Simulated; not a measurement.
**TaN: a Ta vacancy**

What does a Ta vacancy do to the electrons of TaN (P-62m host)? The defect is relaxed in a supercell and its densities are compared with the perfect crystal's.

Program: an electronic-structure code. Level of theory: DFT PBE, scalar-relativistic, plane waves, PAW. These are calculated values, not measurements.

**1. The structure to begin with**

Symmetry: P-62m, No. 189, hexagonal system. Conventional cell: a = 5.196 Å, b = 5.196 Å, c = 2.911 Å, α = 90.00°, β = 90.00°, γ = 120.00°. Around Ta (site symmetry -6) lie 6 N at 2.16 Å. Around Ta (site symmetry -62m) lie 3 N at 2.04 Å. N (site symmetry m2m) has 5 Ta at 2.04 to 2.16 Å in its first shell of neighbours.

Coordinates:

```cif
data_structure
_symmetry_space_group_name_H-M 'P-62m'
_symmetry_Int_Tables_number 189
_cell_length_a 5.1960
_cell_length_b 5.1960
_cell_length_c 2.9110
_cell_angle_alpha 90.000
_cell_angle_beta 90.000
_cell_angle_gamma 120.000
_cell_volume 68.06
loop_
_atom_site_label
_atom_site_type_symbol
_atom_site_symmetry_multiplicity
_atom_site_Wyckoff_symbol
_atom_site_fract_x
_atom_site_fract_y
_atom_site_fract_z
_atom_site_occupancy
Ta1 Ta 2 d 0.66667 0.33333 0.50000 1
Ta2 Ta 1 a 0.00000 0.00000 0.00000 1
N1 N 3 f 0.39285 0.39285 0.00000 1
```

The runs take a perfect supercell of 54 atoms; the defect goes to fractional position (0.333, 0.333, 0.167).

**2. The perfect supercell**

input.yaml reads:

```yaml
crystal:
  lattice:
    - [7.794, 4.499868, 0.0]
    - [-7.794, 4.499868, 0.0]
    - [0.0, 0.0, 8.733]
  atoms:
    - { symbol: Ta, position: [0.333333, 0.333333, 0.166667] }
    - { symbol: Ta, position: [0.333333, 0.333333, 0.5] }
    - { symbol: Ta, position: [0.333333, 0.333333, 0.833333] }
    - { symbol: Ta, position: [0.666667, 0.0, 0.166667] }
    - { symbol: Ta, position: [0.666667, 0.0, 0.5] }
    - { symbol: Ta, position: [0.666667, 0.0, 0.833333] }
    - { symbol: Ta, position: [0.0, 0.666667, 0.166667] }
    - { symbol: Ta, position: [0.0, 0.666667, 0.5] }
    - { symbol: Ta, position: [0.0, 0.666667, 0.833333] }
    - { symbol: Ta, position: [0.333333, 1.0, 0.166667] }
    - { symbol: Ta, position: [0.333333, 1.0, 0.5] }
    - { symbol: Ta, position: [0.333333, 1.0, 0.833333] }
    - { symbol: Ta, position: [0.666667, 0.666667, 0.166667] }
    - { symbol: Ta, position: [0.666667, 0.666667, 0.5] }
    - { symbol: Ta, position: [0.666667, 0.666667, 0.833333] }
    - { symbol: Ta, position: [0.0, 0.333333, 0.166667] }
    - { symbol: Ta, position: [0.0, 0.333333, 0.5] }
    - { symbol: Ta, position: [0.0, 0.333333, 0.833333] }
    - { symbol: Ta, position: [0.0, 0.0, 0.0] }
    - { symbol: Ta, position: [0.0, 0.0, 0.333333] }
    - { symbol: Ta, position: [0.0, 0.0, 0.666667] }
    - { symbol: Ta, position: [0.333333, 0.666667, 0.0] }
    - { symbol: Ta, position: [0.333333, 0.666667, 0.333333] }
    - { symbol: Ta, position: [0.333333, 0.666667, 0.666667] }
    - { symbol: Ta, position: [0.666667, 0.333333, 0.0] }
    - { symbol: Ta, position: [0.666667, 0.333333, 0.333333] }
    - { symbol: Ta, position: [0.666667, 0.333333, 0.666667] }
    - { symbol: "N", position: [0.13095, 0.86905, 0.0] }
    - { symbol: "N", position: [0.13095, 0.86905, 0.333333] }
    - { symbol: "N", position: [0.13095, 0.86905, 0.666667] }
    - { symbol: "N", position: [0.464283, 0.535717, 0.0] }
    - { symbol: "N", position: [0.464283, 0.535717, 0.333333] }
    - { symbol: "N", position: [0.464283, 0.535717, 0.666667] }
    - { symbol: "N", position: [0.797617, 0.202383, 0.0] }
    - { symbol: "N", position: [0.797617, 0.202383, 0.333333] }
    - { symbol: "N", position: [0.797617, 0.202383, 0.666667] }
    - { symbol: "N", position: [0.404767, 0.202383, 0.0] }
    - { symbol: "N", position: [0.404767, 0.202383, 0.333333] }
    - { symbol: "N", position: [0.404767, 0.202383, 0.666667] }
    - { symbol: "N", position: [0.7381, 0.86905, 0.0] }
    - { symbol: "N", position: [0.7381, 0.86905, 0.333333] }
    - { symbol: "N", position: [0.7381, 0.86905, 0.666667] }
    - { symbol: "N", position: [0.071433, 0.535717, 0.0] }
    - { symbol: "N", position: [0.071433, 0.535717, 0.333333] }
    - { symbol: "N", position: [0.071433, 0.535717, 0.666667] }
    - { symbol: "N", position: [0.13095, 0.2619, 0.0] }
    - { symbol: "N", position: [0.13095, 0.2619, 0.333333] }
    - { symbol: "N", position: [0.13095, 0.2619, 0.666667] }
    - { symbol: "N", position: [0.464283, 0.928567, 0.0] }
    - { symbol: "N", position: [0.464283, 0.928567, 0.333333] }
    - { symbol: "N", position: [0.464283, 0.928567, 0.666667] }
    - { symbol: "N", position: [0.797617, 0.595233, 0.0] }
    - { symbol: "N", position: [0.797617, 0.595233, 0.333333] }
    - { symbol: "N", position: [0.797617, 0.595233, 0.666667] }
basis:
  ecutwfc: 420
  fft_grid_basis: typed
kpoints:
  mp_grid: { grid: [3, 3, 2] }
hamiltonian:
  xc: pbe
  pseudopotentials: { kind: paw }
scf:
  occupations: { method: gaussian, width: 0.05 }
output:
  forces: true
  stress: false
  eigenvalues: true
  bader: false
  write_density: true
  volumetric_format: npy
```

Launch:

```sh
$ dft run input.yaml --threads 8 --pin off --max-ram 16384MiB --backend cpu --events-out ev --progress --plain --runs-dir out
```

Standard output (excerpt; [...] marks lines left out):

```text
Warning: the atoms were moved onto the symmetric positions of the space group found under crystal.symmetry.tolerance 1.0e-5 (fractional; no operation is sought that the atoms, as they stand in a round, miss by more than twice it, and no atom is moved by as much as it), and the run uses [...]
Warning: RAYON_NUM_THREADS=8 ignored (pool sized by the plan → 8); use --threads N
[...]
Pseudopotentials: kind: paw
Pseudopotential: Ta, paw, valence charge 13, recommended cutoff 420 eV (normal), Ta.paw
Pseudopotential: N, paw, valence charge 5, recommended cutoff 420 eV (normal), N.paw
Functional definition: PBE
[...]
Crystal: 54 atoms, lattice volume = 612.567 Å³
Basis set: ecut = 420 eV, 11897 PW (Γ), exchange–correlation on 128×128×120 points (8 copies of the dense FFT grid, shifted against one another)
[...]
SCF iter   7: F=-278601.659104 eV  HF=-278601.659104 eV  |F-HF|=2.91e-10  |Δ(HF+E_count)|=   1.54e-8  Δρ=6.92e-7  dr2=1.83e-9  ethr=2.06e-11  ⟨swp⟩=10.7  Hψ=6581  notcnv=0
[...]
SCF converged after 7 iterations
Free energy (F): -278601.659104 eV
[...]
E sigma→0 (E₀):  -278601.644134 eV
Entropy (-TS):   -0.029940 eV (-0.554 meV/atom)
Fermi energy:    19.626957 eV
[...]
--- Forces (eV/Å), atoms counted from 1 ---
  atom   1  Ta     0.00000000     0.00000000     0.00000000
  atom   2  Ta     0.00000000    -0.00000000     0.00000000
  atom   3  Ta     0.00000000    -0.00000000     0.00000000
  atom   4  Ta     0.00000000     0.00000000     0.00000000
  atom   5  Ta     0.00000000     0.00000000     0.00000000
  atom   6  Ta     0.00000000     0.00000000    -0.00000000
  atom   7  Ta     0.00000000    -0.00000000     0.00000000
  atom   8  Ta     0.00000000    -0.00000000     0.00000000
[...]
--- Band table (eV; the first three rows and the last of 6) ---
[...]
```

Wall time 10 s (8 threads of Intel Xeon Platinum 8488C (Sapphire Rapids), shared host); peak memory 4.5 GiB.

**3. Relaxing the defect cell**

Atoms within 3.2 Å of the site are nudged at random by about 0.03 Å, and the nearest get small starting moments, so that symmetry and spin can break.

Edit input.yaml of step 2 so:

```diff
@@ -6,5 +6,4 @@
   atoms:
-    - { symbol: Ta, position: [0.333333, 0.333333, 0.166667] }
-    - { symbol: Ta, position: [0.333333, 0.333333, 0.5] }
-    - { symbol: Ta, position: [0.333333, 0.333333, 0.833333] }
+    - { symbol: Ta, position: [0.3348129604, 0.333848771, 0.4969771909] }
+    - { symbol: Ta, position: [0.3330773305, 0.3339559569, 0.828916858] }
     - { symbol: Ta, position: [0.666667, 0.0, 0.166667] }
@@ -15,9 +14,9 @@
     - { symbol: Ta, position: [0.0, 0.666667, 0.833333] }
-    - { symbol: Ta, position: [0.333333, 1.0, 0.166667] }
+    - { symbol: Ta, position: [0.3380616597, 1.003064869, 0.1596396334] }
     - { symbol: Ta, position: [0.333333, 1.0, 0.5] }
     - { symbol: Ta, position: [0.333333, 1.0, 0.833333] }
-    - { symbol: Ta, position: [0.666667, 0.666667, 0.166667] }
+    - { symbol: Ta, position: [0.6685717732, 0.6687492515, 0.1693606275] }
     - { symbol: Ta, position: [0.666667, 0.666667, 0.5] }
     - { symbol: Ta, position: [0.666667, 0.666667, 0.833333] }
-    - { symbol: Ta, position: [0.0, 0.333333, 0.166667] }
+    - { symbol: Ta, position: [-0.0017581669, 0.3292910289, 0.1691725304] }
     - { symbol: Ta, position: [0.0, 0.333333, 0.5] }
@@ -36,4 +35,4 @@
     - { symbol: "N", position: [0.13095, 0.86905, 0.666667] }
-    - { symbol: "N", position: [0.464283, 0.535717, 0.0] }
-    - { symbol: "N", position: [0.464283, 0.535717, 0.333333] }
+    - { symbol: "N", position: [0.4669007231, 0.5378448436, -0.0038362702], spin: 0.5 }
+    - { symbol: "N", position: [0.4664826017, 0.5368096177, 0.335438007], spin: 0.5 }
     - { symbol: "N", position: [0.464283, 0.535717, 0.666667] }
@@ -42,4 +41,4 @@
     - { symbol: "N", position: [0.797617, 0.202383, 0.666667] }
-    - { symbol: "N", position: [0.404767, 0.202383, 0.0] }
-    - { symbol: "N", position: [0.404767, 0.202383, 0.333333] }
+    - { symbol: "N", position: [0.4051155693, 0.1986710075, 0.0047563855], spin: 0.5 }
+    - { symbol: "N", position: [0.4029643587, 0.2024890664, 0.3290985781], spin: 0.5 }
     - { symbol: "N", position: [0.404767, 0.202383, 0.666667] }
@@ -51,4 +50,4 @@
     - { symbol: "N", position: [0.071433, 0.535717, 0.666667] }
-    - { symbol: "N", position: [0.13095, 0.2619, 0.0] }
-    - { symbol: "N", position: [0.13095, 0.2619, 0.333333] }
+    - { symbol: "N", position: [0.1242468292, 0.2572014739, -0.0016005636], spin: 0.5 }
+    - { symbol: "N", position: [0.1323143782, 0.2544807909, 0.3303468383], spin: 0.5 }
     - { symbol: "N", position: [0.13095, 0.2619, 0.666667] }
@@ -60,2 +59,4 @@
     - { symbol: "N", position: [0.797617, 0.595233, 0.666667] }
+magnetization:
+  spin_polarized: true
 basis:
@@ -73,5 +74,10 @@
   stress: false
-  eigenvalues: true
+  eigenvalues: false
   bader: false
-  write_density: true
+  write_density: false
   volumetric_format: npy
+  populations: true
+relax:
+  adjacent_minimum: "off"
+  max_steps: 30
+  f_tol: 0.05
```

Launch:

```sh
$ dft run input.yaml --threads 8 --pin off --max-ram 16384MiB --backend cpu --events-out ev --progress --plain --runs-dir out
```

Standard output:

```text
settings of this run that can trade accuracy for cost: output.eigenvalues: false. Do not mix this run's numbers with those of runs without the same settings; the input reference describes each key
Warning: RAYON_NUM_THREADS=8 ignored (pool sized by the plan → 8); use --threads N
Engine: dft, x86_64-unknown-linux-gnu
[... 4 set-up lines as earlier in the session ...]
  parameter kappa = 0.804
  parameter beta = 0.06672455060314922
  exchange = pbe_x(kappa = kappa, mu = beta*pi^2/3)
  correlation = pbe_c(beta = beta)
Crystal: 53 atoms, lattice volume = 612.567 Å³
Basis set: ecut = 420 eV, 11897 PW (Γ), exchange–correlation on 128×128×120 points (8 copies of the dense FFT grid, shifted against one another)
Bands: 291, of which v1, the nominal top of the filled ones, is band 237 counted from 1 (236 counted from 0)
Symmetry: 1 space group operations
Space group: P1 (ITA 1), of the structure as read, at distance tolerance 8.5e-5 Å
Magnetic group: BNS 1.1 (UNI 1), of the structure as read, at distance tolerance 8.5e-5 Å
k-points: 10 of 18 (time reversal used)
Non-local potential: Ta, projectors of the file, l = 0: 3, l = 1: 2, l = 2: 2, l = 3: 1
Non-local potential: N, projectors of the file, l = 0: 2, l = 1: 2, l = 2: 1
PAW form: soft (Blöchl's): semilocal exchange-correlation on the pseudo side does not see the compensation charge
PAW one-centre angular grid: Ta, 590 points (default); XC on 64 Gauss nodes
PAW one-centre angular grid: N, 110 points (default); XC on 64 Gauss nodes
Initial density: superposition of atomic densities (chi_scale 0.1, normalization cell, long waves kept (reshape's long-wave potential 0.19 eV rms))
Starting moments: Σ|m| = 3 μB on 6 of 53 sites
Initial wavefunctions: pseudopotential atomic-orbital guess
Functional: x = pbe(κ = 0.804, μ = 0.2195149727645171), c = pbe(β = 0.06672455060314922)
SCF iter   1: F=—  HF=-268654.170864 eV  |F-HF|=—  |Δ(HF+E_count)|=         —  Δρ=3.73e-2 (↑3.73e-2 ↓3.51e-2)  dr2=5.33e1  dr2_m=3.85e-1  M=0.420 μB ∫|m|=1.126 μB  β_m=0.30  ethr=3.10e-3  ⟨swp⟩=6.7  Hψ=21606  notcnv=0  defer=403
Mixer restart at iter 1: flushing history
preconditioner: auto → Kerker (q_TF=auto, 2.613 Å⁻¹)  [metal: Δε(μ)=0.022 eV  Ē_g=9.686 eV  σ=0.050 eV  W_gap=0.24  n_scr=198 (ndim 8)  ℏωp=24.4 eV  f_vac=0.001  D(μ)=9.39/eV (n_scr^D=58)]
spin=Collinear: Kerker preconditioning applied to the charge; magnetization (m = ρ↑ − ρ↓) channel mixes plain (no charge-response kernel on spin).
SCF iter   2: F=—  HF=-268653.950168 eV  |F-HF|=—  |Δ(HF+E_count)|=   2.21e-1  Δρ=2.30e-2 (↑2.30e-2 ↓2.30e-2)  dr2=1.89e1  dr2_m=2.65e-1  M=0.148 μB ∫|m|=0.883 μB  β_m=0.50  ethr=3.10e-3  ⟨swp⟩=2.0  Hψ=8906  notcnv=0  defer=954
SCF iter   3: F=—  HF=-268663.667822 eV  |F-HF|=—  |Δ(HF+E_count)|=    9.72e0  Δρ=1.06e-2 (↑8.61e-3 ↓1.06e-2)  dr2=1.90e0  dr2_m=5.02e-2  M=0.054 μB ∫|m|=0.359 μB  β_m=0.72  ethr=3.10e-3  ⟨swp⟩=2.3  Hψ=8032  notcnv=0  defer=958
SCF iter   4: F=—  HF=-268665.406029 eV  |F-HF|=—  |Δ(HF+E_count)|=    1.74e0  Δρ=2.61e-3 (↑2.61e-3 ↓2.27e-3)  dr2=1.39e-1  dr2_m=9.87e-4  M=0.020 μB ∫|m|=0.089 μB  β_m=0.86  ethr=4.01e-4  ⟨swp⟩=2.9  Hψ=9135  notcnv=0  defer=955
SCF iter   5: F=—  HF=-268665.517195 eV  |F-HF|=—  |Δ(HF+E_count)|=         —  Δρ=9.27e-4 (↑8.21e-4 ↓9.27e-4)  dr2=4.77e-2  dr2_m=1.17e-4  M=0.003 μB ∫|m|=0.031 μB  β_m=0.86  ethr=2.95e-5  ⟨swp⟩=2.0  Hψ=8409  notcnv=0  defer=955
Mixer restart at iter 5: flushing history
SCF iter   6: F=—  HF=-268665.514727 eV  |F-HF|=—  |Δ(HF+E_count)|=   2.47e-3  Δρ=5.36e-4 (↑5.36e-4 ↓4.93e-4)  dr2=1.75e-2  dr2_m=2.29e-5  M=0.002 μB ∫|m|=0.014 μB  β_m=0.93  ethr=1.01e-5  ⟨swp⟩=2.0  Hψ=8205  notcnv=0  defer=955
[... 120 lines left out ...]
    - { symbol: Ta, position: [0.665000569619111, 0.33253926160747904, 0.6663612194513447] }
    - { symbol: N, position: [0.1313229386381709, 0.8708935462394016, 0.0012675587164051759] }
    - { symbol: N, position: [0.13130615027212017, 0.8708914156462748, 0.33149766564297367] }
    - { symbol: N, position: [0.12969023740944602, 0.8680255014646754, 0.6663842548697513] }
    - { symbol: N, position: [0.4702575619930816, 0.5399998122410538, -0.0052014104664051975] }
    - { symbol: N, position: [0.47030045314945707, 0.5400348371023963, 0.33801140512590444] }
    - { symbol: N, position: [0.464532515678585, 0.5351996921957481, 0.6664159253411147] }
    - { symbol: N, position: [0.7959391613066624, 0.2029224559354506, -0.00025336145941622014] }
    - { symbol: N, position: [0.7959585690717748, 0.20291926417753642, 0.33296590417288463] }
    - { symbol: N, position: [0.7954935316811866, 0.201735649177547, 0.6663562561143167] }
    - { symbol: N, position: [0.4034108594575531, 0.19626103349837237, -0.005154689010966507] }
    - { symbol: N, position: [0.403448721189791, 0.19626310766623192, 0.3379374893994245] }
    - { symbol: N, position: [0.40431742859184383, 0.20201095172370506, 0.6663952476168133] }
    - { symbol: N, position: [0.7406590031864931, 0.8706189022653495, -0.0001962059042702031] }
    - { symbol: N, position: [0.7406689867364963, 0.8706164919248501, 0.3329651204767785] }
    - { symbol: N, position: [0.7399052773203986, 0.8710550316804829, 0.6663818070258316] }
    - { symbol: N, position: [0.0732342049214405, 0.5352582558371329, 0.0012734891293649337] }
    - { symbol: N, position: [0.07326154445841215, 0.5352635248792464, 0.3314929797470014] }
    - { symbol: N, position: [0.07202881949475456, 0.5368598283232209, 0.6663887852293433] }
    - { symbol: N, position: [0.1264745845294067, 0.26312727926149243, -0.005220442062884749] }
    - { symbol: N, position: [0.12652073402250913, 0.2631404704229085, 0.33797014778746354] }
    - { symbol: N, position: [0.13133513478913447, 0.2621861606859376, 0.6663908789515655] }
    - { symbol: N, position: [0.4636526339423666, 0.9259147959151495, -0.00019916198383608945] }
    - { symbol: N, position: [0.46365692750030707, 0.9258833821442722, 0.332981504404879] }
    - { symbol: N, position: [0.4648396777127673, 0.9266011773039888, 0.6663840025135908] }
    - { symbol: N, position: [0.7957004127496925, 0.5933180425568958, 0.0012534376269523447] }
    - { symbol: N, position: [0.7957122631116189, 0.5933304700308217, 0.331487405130355] }
    - { symbol: N, position: [0.7985155348201575, 0.5944950816515281, 0.6663955502126884] }
--- Löwdin populations: 53 sites ---
  site symbol       q [e]    m [muB]
     0     Ta     12.0531     0.0000
     1     Ta     12.0531     0.0000
     2     Ta     12.1439     0.0000
     3     Ta     12.1353     0.0000
     4     Ta     12.1354     0.0000
     5     Ta     12.1349     0.0000
     6     Ta     12.1403     0.0000
     7     Ta     12.1403     0.0000
     8     Ta     12.0608     0.0000
     9     Ta     12.1314     0.0000
    10     Ta     12.1314     0.0000
    11     Ta     12.0609     0.0000
    12     Ta     12.1313     0.0000
    13     Ta     12.1313     0.0000
    14     Ta     12.0610     0.0000
    15     Ta     12.1313     0.0000
    16     Ta     12.1312     0.0000
    17     Ta     12.3385     0.0000
    18     Ta     12.3385     0.0000
    19     Ta     12.3674     0.0000
    20     Ta     12.3388     0.0000
    21     Ta     12.3387     0.0000
    22     Ta     12.3673     0.0000
    23     Ta     12.3388     0.0000
    24     Ta     12.3389     0.0000
    25     Ta     12.3673     0.0000
    26      N      5.6909    -0.0000
    27      N      5.6909    -0.0000
    28      N      5.6889     0.0000
    29      N      5.6702     0.0000
    30      N      5.6702     0.0000
    31      N      5.6965     0.0000
    32      N      5.6873     0.0000
    33      N      5.6873     0.0000
    34      N      5.6850     0.0000
    35      N      5.6702     0.0000
    36      N      5.6703     0.0000
    37      N      5.6965     0.0000
    38      N      5.6873     0.0000
    39      N      5.6873     0.0000
    40      N      5.6850     0.0000
    41      N      5.6908    -0.0000
    42      N      5.6909    -0.0000
    43      N      5.6889     0.0000
    44      N      5.6702     0.0000
    45      N      5.6702     0.0000
    46      N      5.6966     0.0000
    47      N      5.6872     0.0000
    48      N      5.6873     0.0000
    49      N      5.6849     0.0000
    50      N      5.6908    -0.0000
    51      N      5.6908    -0.0000
    52      N      5.6889     0.0000
  spilling = 0.005196 (of n_electrons = 473.000000)
settings of this run that can trade accuracy for cost: output.eigenvalues: false. Do not mix this run's numbers with those of runs without the same settings; the input reference describes each key
```

It took 2.8 min on 8 threads of Intel Xeon Platinum 8488C (Sapphire Rapids), shared host; peak memory 7.1 GiB.

| step | energy from step 1 (eV) | largest force component (eV/Å) |
| --- | --- | --- |
| 1 | 0.000 | 3.655 |
| 2 | -0.698 | 0.858 |
| 3 | -0.985 | 0.130 |
| 4 | -0.988 | 0.015 |

(Part 1 of 3 ends here.)
